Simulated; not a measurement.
# AsH4OP: single points with varied inputs

How do the results and run time of AsH4OP respond when the settings are drawn wide?

The runs use an electronic-structure code, Gaussian basis; the settings change from run to run.

## 1. The relaxed structure

The geometry comes from an earlier relaxation with PBE0-D4 in a triple-zeta def2 set; it is a stationary point, not always the lowest conformer.

7 atoms, charge 0, spin multiplicity 1.

Atoms are counted from 1 here; the program's logs count them from 0.

Bond lengths: P1–O2 1.649 Å, P1–H4 1.426 Å, P1–H5 1.425 Å, O2–As3 1.810 Å, As3–H6 1.529 Å, As3–H7 1.528 Å. Angles: O2–P1–H4 98.5°, O2–P1–H5 98.4°, H4–P1–H5 91.9°, P1–O2–As3 118.2°, O2–As3–H6 95.1°, O2–As3–H7 94.5°, H6–As3–H7 91.0°.

## 2. PBE0/aug-cc-pVTZ

Set apart from the defaults: D4 dispersion.

in.yaml

```yaml
crystal:
  periodic: [false, false, false]
  atoms:
    - {symbol: P, position_ang: [-1.021534, 0.802121, -0.854219]}
    - {symbol: O, position_ang: [-0.022929, -0.298755, -0.139790]}
    - {symbol: As, position_ang: [1.161801, 0.295024, 1.093563]}
    - {symbol: H, position_ang: [-2.252461, 0.098219, -0.705550]}
    - {symbol: H, position_ang: [-0.879280, 0.366079, -2.203875]}
    - {symbol: H, position_ang: [0.775198, -0.731667, 2.158641]}
    - {symbol: H, position_ang: [2.300405, -0.599022, 0.605530]}
basis:
  gaussian: {orbitals: aug-cc-pVTZ}
hamiltonian: {xc: {name: PBE0}, dispersion: d4}
output: {forces: true}
```

The run is started by

```console
> dft run in.yaml --threads 2 --pin off --events-out ev --progress --plain --max-ram 4352MiB
```

Output, shortened:

```text
Functional definition: PBE0
  name "PBE0"
  cite "Adamo & Barone, J. Chem. Phys. 110, 6158 (1999) doi:10.1063/1.478522"
  cite "Perdew, Burke & Ernzerhof, Phys. Rev. Lett. 77, 3865 (1996) doi:10.1103/PhysRevLett.77.3865"
  parent pbe
[...]
1307 factors; their error is unknown
[...]
mean field -72231.17353534 eV, -2654.4466673758 hartree, gradient 4.5e-5 eV, S^2 0.000000; 0 other end points of the search recorded, 0 dependent functions left out
[...]
reference -72231.17358906 eV, -2654.4466693500 hartree; 30, 30 occupied and 217, 217 virtual orbitals, 1307 factors
Total energy: -72231.29512854 eV, -2654.4511358437 hartree
Atom 0 at    -1.021534     0.802121    -0.854219 Å, force    -0.148464     0.205828    -0.099214 eV/Å
Atom 1 at    -0.022929    -0.298755    -0.139790 Å, force     0.156978    -0.180818     0.109718 eV/Å
Atom 2 at     1.161801     0.295024     1.093563 Å, force     0.020242    -0.016377     0.018591 eV/Å
Atom 3 at    -2.252461     0.098219    -0.705550 Å, force    -0.038232    -0.016273     0.010704 eV/Å
Atom 4 at    -0.879280     0.366079    -2.203875 Å, force     0.009253    -0.006764    -0.041287 eV/Å
Atom 5 at     0.775198    -0.731667     2.158641 Å, force     0.004782     0.007699    -0.003346 eV/Å
Atom 6 at     2.300405    -0.599022     0.605530 Å, force    -0.004560     0.006705     0.004834 eV/Å
Dipole moment:     0.106331    -0.054104     0.098956 e Å
```

Wall time 8 s (2 threads of Arm Neoverse V2, shared host); peak memory 0.74 GiB.

Largest force 0.272 eV/Å, dipole 0.74 D.

## 3. B2GP-PLYP/cc-pVDZ

Options: multiplicity 3, coordinates scaled by 1.25, density fitting with cc-pVTZ-jkfit, the search for lower states set to light.

in.yaml

```yaml
crystal:
  periodic: [false, false, false]
  atoms:
    - {symbol: P, position_ang: [-1.276917, 1.002652, -1.067774]}
    - {symbol: O, position_ang: [-0.028661, -0.373443, -0.174737]}
    - {symbol: As, position_ang: [1.452251, 0.368780, 1.366953]}
    - {symbol: H, position_ang: [-2.815576, 0.122774, -0.881937]}
    - {symbol: H, position_ang: [-1.099100, 0.457598, -2.754844]}
    - {symbol: H, position_ang: [0.968997, -0.914583, 2.698301]}
    - {symbol: H, position_ang: [2.875506, -0.748778, 0.756912]}
basis:
  gaussian: {orbitals: cc-pVDZ, fitting: {mean_field: cc-pVTZ-jkfit}}
magnetization: {spin_polarized: true, initial_magnetization: 2}
hamiltonian: {xc: {name: B2GP-PLYP}}
scf: {lower_state_search: light}
output: {forces: true}
```

The command is unchanged.

Output, shortened:

```text
Functional definition: B2GP-PLYP
  name "B2GP-PLYP"
  cite "Karton, Tarnopolsky, Lamère, Schatz & Martin, J. Phys. Chem. A 112, 12868 (2008) doi:10.1021/jp801805p"
  cite "Becke, Phys. Rev. A 38, 3098 (1988) doi:10.1103/PhysRevA.38.3098"
  cite "Lee, Yang & Parr, Phys. Rev. B 37, 785 (1988) doi:10.1103/PhysRevB.37.785"
[...]
527 factors; integrals over basis functions are off by at most 1.2e-1 eV
[...]
mean field -72205.83409251 eV, -2653.5154600277 hartree, gradient 2.4e-6 eV, S^2 2.019974; 7 other end points of the search recorded, 0 dependent functions left out
15 core orbitals not correlated: weight in the atoms' cores, before any rotation towards them, 1.000 or more for the frozen orbitals, at most 0.000 for the correlated occupied ones
reference -72205.83421987 eV, -2653.5154647080 hartree; 16, 14 occupied and 48, 50 virtual orbitals, 527 factors
second order -13.54218941 eV of doubles, -0.00000000 eV of singles
[...]
Total energy: -72210.70940806 eV, -2653.6946245694 hartree
Atom 0 at    -1.276917     1.002652    -1.067774 Å, force    -1.525331    -3.402587    -2.001594 eV/Å
Atom 1 at    -0.028661    -0.373443    -0.174737 Å, force    -1.706127     0.865408    -1.476398 eV/Å
Atom 2 at     1.452251     0.368780     1.366953 Å, force     2.175646    -3.424171     1.871283 eV/Å
Atom 3 at    -2.815576     0.122774    -0.881937 Å, force     3.032444     1.445819    -0.339675 eV/Å
Atom 4 at    -1.099100     0.457598    -2.754844 Å, force    -0.314911     0.799253     3.249718 eV/Å
Atom 5 at     0.968997    -0.914583     2.698301 Å, force     0.731948     2.005221    -2.257811 eV/Å
Atom 6 at     2.875506    -0.748778     0.756912 Å, force    -2.393668     1.711058     0.954476 eV/Å
Dipole moment:    -0.349257     0.223353    -0.263053 e Å
```

It took 15 s on 2 threads of Arm Neoverse V2, shared host.

Largest force 4.468 eV/Å, dipole 2.36 D, ⟨S²⟩ 2.020.

## 4. B3LYP5/def2-SVPD

Set apart from the defaults: coordinates scaled by 1.05.

in.yaml

```yaml
crystal:
  periodic: [false, false, false]
  atoms:
    - {symbol: P, position_ang: [-1.072610, 0.842228, -0.896930]}
    - {symbol: O, position_ang: [-0.024076, -0.313692, -0.146779]}
    - {symbol: As, position_ang: [1.219891, 0.309775, 1.148241]}
    - {symbol: H, position_ang: [-2.365084, 0.103130, -0.740827]}
    - {symbol: H, position_ang: [-0.923244, 0.384383, -2.314069]}
    - {symbol: H, position_ang: [0.813958, -0.768250, 2.266573]}
    - {symbol: H, position_ang: [2.415425, -0.628973, 0.635806]}
basis:
  gaussian: {orbitals: def2-SVPD}
hamiltonian: {xc: {name: B3LYP5}}
output: {forces: true}
```

Launched as before.

Output, shortened:

```text
Functional definition: B3LYP5
  name "B3LYP5"
  cite "Stephens, Devlin, Chabalowski & Frisch, J. Phys. Chem. 98, 11623 (1994) doi:10.1021/j100096a001"
  cite "Becke, Phys. Rev. A 38, 3098 (1988) doi:10.1103/PhysRevA.38.3098"
  cite "Lee, Yang & Parr, Phys. Rev. B 37, 785 (1988) doi:10.1103/PhysRevB.37.785"
  cite "Vosko, Wilk & Nusair, Can. J. Phys. 58, 1200 (1980) doi:10.1139/p80-159"
[...]
1117 factors; integrals over basis functions are off by at most 9.4e-4 eV
[...]
mean field -72225.33136715 eV, -2654.2319716548 hartree, gradient 1.1e-5 eV, S^2 0.000000; 0 other end points of the search recorded, 0 dependent functions left out
[...]
reference -72225.33163732 eV, -2654.2319815834 hartree; 30, 30 occupied and 87, 87 virtual orbitals, 1117 factors
Total energy: -72225.33163732 eV, -2654.2319815834 hartree
Atom 0 at    -1.072610     0.842228    -0.896930 Å, force    -0.179227    -1.294437    -0.396403 eV/Å
Atom 1 at    -0.024076    -0.313692    -0.146779 Å, force     0.018203     0.829120     0.191899 eV/Å
Atom 2 at     1.219891     0.309775     1.148241 Å, force    -0.190760    -1.433592    -0.313323 eV/Å
Atom 3 at    -2.365084     0.103130    -0.740827 Å, force     0.975132     0.454125    -0.093328 eV/Å
Atom 4 at    -0.923244     0.384383    -2.314069 Å, force    -0.069485     0.250402     1.049774 eV/Å
Atom 5 at     0.813958    -0.768250     2.266573 Å, force     0.243981     0.641201    -0.744774 eV/Å
Atom 6 at     2.415425    -0.628973     0.635806 Å, force    -0.797843     0.553180     0.306156 eV/Å
Dipole moment:     0.113199     0.076629     0.125817 e Å
```

Run time: 2.5 s. Hardware: 2 threads of Arm Neoverse V2, shared host.

Largest force 1.480 eV/Å, dipole 0.89 D.

## 5. B97/aug-cc-pVDZ

Options: coordinates scaled by 0.92, the search for lower states set to full.

in.yaml

```yaml
crystal:
  periodic: [false, false, false]
  atoms:
    - {symbol: P, position_ang: [-0.939811, 0.737952, -0.785881]}
    - {symbol: O, position_ang: [-0.021095, -0.274854, -0.128607]}
    - {symbol: As, position_ang: [1.068857, 0.271422, 1.006078]}
    - {symbol: H, position_ang: [-2.072264, 0.090362, -0.649106]}
    - {symbol: H, position_ang: [-0.808937, 0.336792, -2.027565]}
    - {symbol: H, position_ang: [0.713182, -0.673133, 1.985950]}
    - {symbol: H, position_ang: [2.116373, -0.551100, 0.557087]}
basis:
  gaussian: {orbitals: aug-cc-pVDZ}
hamiltonian: {xc: {name: B97}}
scf: {lower_state_search: full}
```

Same command.

Output, shortened:

```text
Functional definition: B97
  name "B97"
  cite "Becke, J. Chem. Phys. 107, 8554 (1997) doi:10.1063/1.475007"
[...]
      + integral(e_c_pw_opposite_spin*poly(b97_u_opposite, cos0, cos1, cos2))
1239 factors; their error is unknown
[...]
mean field -72234.59885446 eV, -2654.5725455319 hartree, gradient 5.5e-5 eV, S^2 0.000000; 0 other end points of the search recorded, 0 dependent functions left out
reference -72234.59891234 eV, -2654.5725476588 hartree; 30, 30 occupied and 92, 92 virtual orbitals, 1239 factors
Total energy: -72234.59891234 eV, -2654.5725476588 hartree
```

Wall time 4.7 s (2 threads of Arm Neoverse V2, shared host).

## 6. PBEsol/def2-TZVP

This run has D3(BJ) dispersion.

in.yaml

```yaml
crystal:
  periodic: [false, false, false]
  atoms:
    - {symbol: P, position_ang: [-1.021534, 0.802121, -0.854219]}
    - {symbol: O, position_ang: [-0.022929, -0.298755, -0.139790]}
    - {symbol: As, position_ang: [1.161801, 0.295024, 1.093563]}
    - {symbol: H, position_ang: [-2.252461, 0.098219, -0.705550]}
    - {symbol: H, position_ang: [-0.879280, 0.366079, -2.203875]}
    - {symbol: H, position_ang: [0.775198, -0.731667, 2.158641]}
    - {symbol: H, position_ang: [2.300405, -0.599022, 0.605530]}
basis:
  gaussian: {orbitals: def2-TZVP}
hamiltonian: {xc: {name: PBEsol}, dispersion: d3bj}
```

The command is unchanged.

Output:

```text
Functional definition: PBEsol
  name "PBEsol"
  cite "Perdew et al., Phys. Rev. Lett. 100, 136406 (2008) doi:10.1103/PhysRevLett.100.136406"
  cite "Perdew, Burke & Ernzerhof, Phys. Rev. Lett. 77, 3865 (1996) doi:10.1103/PhysRevLett.77.3865"
  parent pbesol
  exchange = pbesol_x
  correlation = pbesol_c
970 factors; their error is unknown
mean field evaluation 1: about -72156.8244 eV, gradient 5.7e1 eV
mean field evaluation 2: about -72097.1071 eV, gradient 1.7e2 eV
mean field evaluation 4: about -72161.8619 eV, gradient 1.2e1 eV
mean field evaluation 8: about -72162.1488 eV, gradient 2.2e-1 eV
mean field evaluation 16: about -72162.1402 eV, gradient 1.4e-4 eV
mean field -72162.14017879 eV, -2651.9097383150 hartree, gradient 3.7e-5 eV, S^2 0.000000; 0 other end points of the search recorded, 0 dependent functions left out
reference -72162.14021847 eV, -2651.9097397734 hartree; 30, 30 occupied and 110, 110 virtual orbitals, 970 factors
Total energy: -72162.19876422 eV, -2651.9118912900 hartree
```

Wall time 1.3 s (2 threads of Arm Neoverse V2, shared host).

## 7. BLYP/def2-mTZVP

Changes to in.yaml since step 6:

```diff
@@ -11,3 +11,4 @@
 basis:
-  gaussian: {orbitals: def2-TZVP}
-hamiltonian: {xc: {name: PBEsol}, dispersion: d3bj}
+  gaussian: {orbitals: def2-mTZVP}
+hamiltonian: {xc: {name: BLYP}}
+output: {forces: true}
```

Launched as before.

Output, shortened:

```text
Functional definition: BLYP
  name "BLYP"
  cite "Becke, Phys. Rev. A 38, 3098 (1988) doi:10.1103/PhysRevA.38.3098"
  cite "Lee, Yang & Parr, Phys. Rev. B 37, 785 (1988) doi:10.1103/PhysRevB.37.785"
[...]
907 factors; their error is unknown
[...]
mean field -72243.42847778 eV, -2654.8970282038 hartree, gradient 2.1e-5 eV, S^2 0.000000; 0 other end points of the search recorded, 0 dependent functions left out
[...]
reference -72243.42882827 eV, -2654.8970410840 hartree; 30, 30 occupied and 64, 64 virtual orbitals, 907 factors
Total energy: -72243.42882827 eV, -2654.8970410840 hartree
Atom 0 at    -1.021534     0.802121    -0.854219 Å, force    -0.609777     1.112185    -0.359223 eV/Å
Atom 1 at    -0.022929    -0.298755    -0.139790 Å, force     0.094209    -1.140454    -0.151541 eV/Å
Atom 2 at     1.161801     0.295024     1.093563 Å, force     0.567156     0.799749     0.628018 eV/Å
Atom 3 at    -2.252461     0.098219    -0.705550 Å, force    -0.291117    -0.160754     0.022965 eV/Å
Atom 4 at    -0.879280     0.366079    -2.203875 Å, force     0.021519    -0.100054    -0.315617 eV/Å
Atom 5 at     0.775198    -0.731667     2.158641 Å, force    -0.059726    -0.270258     0.264999 eV/Å
Atom 6 at     2.300405    -0.599022     0.605530 Å, force     0.277735    -0.240414    -0.089602 eV/Å
Dipole moment:     0.099131    -0.005171     0.098520 e Å
```

Wall time 1.1 s (2 threads of Arm Neoverse V2, shared host).

Largest force 1.318 eV/Å, dipole 0.67 D.

## 8. r2SCANh/def2-mTZVPP

Options: multiplicity 3, a grid of angular degree 47.

Changes to in.yaml since step 7:

```diff
@@ -11,4 +11,4 @@
 basis:
-  gaussian: {orbitals: def2-mTZVP}
-hamiltonian: {xc: {name: BLYP}}
-output: {forces: true}
+  gaussian: {orbitals: def2-mTZVPP, final_grid: {core_spheres: 20, valence_spheres: 16, degree: 47}}
+magnetization: {spin_polarized: true, initial_magnetization: 2}
+hamiltonian: {xc: {name: r2SCANh}}
```

Same command.

Output, shortened:

```text
Functional definition: r2SCANh
  name "r2SCANh"
  cite "Bursch, Neugebauer, Ehlert & Grimme, J. Chem. Phys. 156, 134105 (2022) doi:10.1063/5.0086040"
  cite "Furness, Kaplan, Ning, Perdew & Sun, J. Phys. Chem. Lett. 11, 8208 (2020) doi:10.1021/acs.jpclett.0c02405"
  cite "Furness, Kaplan, Ning, Perdew & Sun, J. Phys. Chem. Lett. 11, 9248 (2020) doi:10.1021/acs.jpclett.0c03077"
  parent r2scan
[...]
1038 factors; integrals over basis functions are off by at most 1.4e-3 eV
[...]
mean field -72236.46609588 eV, -2654.6411653885 hartree, gradient 1.0e-5 eV, S^2 2.010708; 3 other end points of the search recorded, 0 dependent functions left out
reference -72236.46610564 eV, -2654.6411657469 hartree; 31, 29 occupied and 76, 78 virtual orbitals, 1038 factors
Total energy: -72236.46610564 eV, -2654.6411657469 hartree
```

Run time: 13 s. Hardware: 2 threads of Arm Neoverse V2, shared host.

⟨S²⟩ 2.011.

## 9. B3LYP5/def2-TZVPD

Set apart from the defaults: charge +1, multiplicity 2, atoms shaken by 0.08 Å, finite nuclei, a point charge of 2.00 e beside it.

in.yaml

```yaml
crystal:
  periodic: [false, false, false]
  atoms:
    - {symbol: P, position_ang: [-1.070040, 0.920683, -0.918774]}
    - {symbol: O, position_ang: [0.085429, -0.387693, -0.129580]}
    - {symbol: As, position_ang: [1.218781, 0.304116, 1.060663]}
    - {symbol: H, position_ang: [-2.210561, 0.171521, -0.722810]}
    - {symbol: H, position_ang: [-0.834786, 0.298090, -2.114979]}
    - {symbol: H, position_ang: [0.846766, -0.803589, 2.107805]}
    - {symbol: H, position_ang: [2.230748, -0.543736, 0.665824]}
basis:
  gaussian: {orbitals: def2-TZVPD, nuclear_model: gaussian, point_charges: [{charge: 2.00, position_ang: [5.922, 0.395, -0.607]}]}
total_charge: 1
magnetization: {spin_polarized: true, initial_magnetization: 1}
hamiltonian: {xc: {name: B3LYP5}}
output: {forces: true}
```

Same command.

Output, shortened:

```text
Functional definition: B3LYP5
  name "B3LYP5"
  cite "Stephens, Devlin, Chabalowski & Frisch, J. Phys. Chem. 98, 11623 (1994) doi:10.1021/j100096a001"
  cite "Becke, Phys. Rev. A 38, 3098 (1988) doi:10.1103/PhysRevA.38.3098"
  cite "Lee, Yang & Parr, Phys. Rev. B 37, 785 (1988) doi:10.1103/PhysRevB.37.785"
  cite "Vosko, Wilk & Nusair, Can. J. Phys. 58, 1200 (1980) doi:10.1139/p80-159"
[...]
1098 factors; their error is unknown
[...]
mean field -72223.53856538 eV, -2654.1660874050 hartree, gradient 2.1e-5 eV, S^2 0.761586; 2 other end points of the search recorded, 0 dependent functions left out
[...]
reference -72223.53881171 eV, -2654.1660964575 hartree; 30, 29 occupied and 143, 144 virtual orbitals, 1098 factors
Total energy: -72223.53881171 eV, -2654.1660964575 hartree
Atom 0 at    -1.070040     0.920683    -0.918774 Å, force     1.355155    -2.677880     0.846323 eV/Å
Atom 1 at     0.085429    -0.387693    -0.129580 Å, force    -1.666215     3.524295    -1.304490 eV/Å
Atom 2 at     1.218781     0.304116     1.060663 Å, force    -2.786865     0.116457     2.611635 eV/Å
Atom 3 at    -2.210561     0.171521    -0.722810 Å, force    -1.110590    -0.021828     0.555643 eV/Å
Atom 4 at    -0.834786     0.298090    -2.114979 Å, force     0.176011     0.199799    -1.379231 eV/Å
Atom 5 at     0.846766    -0.803589     2.107805 Å, force     0.048889     0.921848     0.146554 eV/Å
Atom 6 at     2.230748    -0.543736     0.665824 Å, force     3.393506    -2.032233    -1.349138 eV/Å
Dipole moment:    -1.018724     0.296036    -0.365444 e Å
```

It took 11 s on 2 threads of Arm Neoverse V2, shared host; peak memory 0.55 GiB.

Largest force 4.179 eV/Å, ⟨S²⟩ 0.762.

## 10. HSE06/6-31G*

This run has charge -1, multiplicity 2, a point charge of 0.50 e beside it.

in.yaml

```yaml
crystal:
  periodic: [false, false, false]
  atoms:
    - {symbol: P, position_ang: [-1.021534, 0.802121, -0.854219]}
    - {symbol: O, position_ang: [-0.022929, -0.298755, -0.139790]}
    - {symbol: As, position_ang: [1.161801, 0.295024, 1.093563]}
    - {symbol: H, position_ang: [-2.252461, 0.098219, -0.705550]}
    - {symbol: H, position_ang: [-0.879280, 0.366079, -2.203875]}
    - {symbol: H, position_ang: [0.775198, -0.731667, 2.158641]}
    - {symbol: H, position_ang: [2.300405, -0.599022, 0.605530]}
basis:
  gaussian: {orbitals: "6-31G*", point_charges: [{charge: 0.50, position_ang: [5.508, -0.538, 0.724]}]}
total_charge: -1
magnetization: {spin_polarized: true, initial_magnetization: 1}
hamiltonian: {xc: {name: HSE06}}
output: {forces: true}
```

The command is unchanged.

Output, shortened:

```text
Functional definition: HSE06
  name "HSE06"
  cite "Heyd, Scuseria & Ernzerhof, J. Chem. Phys. 118, 8207 (2003) doi:10.1063/1.1564060"
  cite "Krukau, Vydrov, Izmaylov & Scuseria, J. Chem. Phys. 125, 224106 (2006) doi:10.1063/1.2404663"
  cite "Heyd & Scuseria, J. Chem. Phys. 120, 7274 (2004) doi:10.1063/1.1668634"
  cite "Ernzerhof & Perdew, J. Chem. Phys. 109, 3313 (1998) doi:10.1063/1.476928"
  cite "Perdew, Burke & Ernzerhof, Phys. Rev. Lett. 77, 3865 (1996) doi:10.1103/PhysRevLett.77.3865"
  parent pbe
[...]
  # The whole range is PBE's own exchange, as in plane waves. The composition of these papers is wPBEh.
[...]
752 factors; integrals over basis functions are off by at most 7.6e-4 eV
84 factors; integrals over basis functions are off by at most 3.6e-7 eV
[...]
mean field -72220.29474966 eV, -2654.0468793761 hartree, gradient 4.6e-5 eV, S^2 0.753103; 0 other end points of the search recorded, 0 dependent functions left out
[...]
reference -72220.29478373 eV, -2654.0468806279 hartree; 31, 30 occupied and 46, 47 virtual orbitals, 752 factors
Total energy: -72220.29478373 eV, -2654.0468806279 hartree
Atom 0 at    -1.021534     0.802121    -0.854219 Å, force    -0.022595     0.653440     0.121322 eV/Å
Atom 1 at    -0.022929    -0.298755    -0.139790 Å, force    -1.442895    -1.872107    -1.808854 eV/Å
Atom 2 at     1.161801     0.295024     1.093563 Å, force     2.074523     2.117044     2.438246 eV/Å
Atom 3 at    -2.252461     0.098219    -0.705550 Å, force    -0.262168    -0.106915    -0.067236 eV/Å
Atom 4 at    -0.879280     0.366079    -2.203875 Å, force    -0.068959    -0.092589    -0.302157 eV/Å
Atom 5 at     0.775198    -0.731667     2.158641 Å, force    -0.181048    -0.267572     0.028034 eV/Å
Atom 6 at     2.300405    -0.599022     0.605530 Å, force     0.207704    -0.489992    -0.438521 eV/Å
Dipole moment:    -0.259795    -0.113090    -0.124931 e Å
```

It took 2.9 s on 2 threads of Arm Neoverse V2, shared host.

Largest force 3.838 eV/Å, ⟨S²⟩ 0.753.

## 11. All runs side by side

```
              level  charge  multiplicity               geometry  functions  energy (eV)   time
   PBE0/aug-cc-pVTZ       0             1                relaxed        247   -72231.295    8 s
  B2GP-PLYP/cc-pVDZ       0             3                 scaled         79   -72210.709   15 s
   B3LYP5/def2-SVPD       0             1                 scaled        117   -72225.332  2.5 s
    B97/aug-cc-pVDZ       0             1                 scaled        122   -72234.599  4.7 s
   PBEsol/def2-TZVP       0             1                relaxed        140   -72162.199  1.3 s
    BLYP/def2-mTZVP       0             1                relaxed         94   -72243.429  1.1 s
r2SCANh/def2-mTZVPP       0             3                relaxed        107   -72236.466   13 s
  B3LYP5/def2-TZVPD       1             2   shaken, point charge        173   -72223.539   11 s
       HSE06/6-31G*      -1             2  relaxed, point charge         77   -72220.295  2.9 s
```

## 12. Results

```
                                         quantity                    value
                                             runs                        9
                                         quickest   BLYP/def2-mTZVP, 1.1 s
                                          slowest  B2GP-PLYP/cc-pVDZ, 15 s
spread of total energies, same state and geometry                  81.2 eV
                  dipole, same state and geometry           0.67 to 0.74 D
```

**Reading.** Run time spans a factor of 14, from BLYP/def2-mTZVP to B2GP-PLYP/cc-pVDZ. The jobs differ in tasks and options as well as level. Total energies at one charge and spin differ by 81 eV between levels, so only differences within one level mean anything. At the PBE0-D4/def2-TZVP geometry and in the same state, runs without warnings or point charges leave forces up to 1.32 eV/Å (BLYP/def2-mTZVP), against 1.5 eV/Å where the atoms were moved.
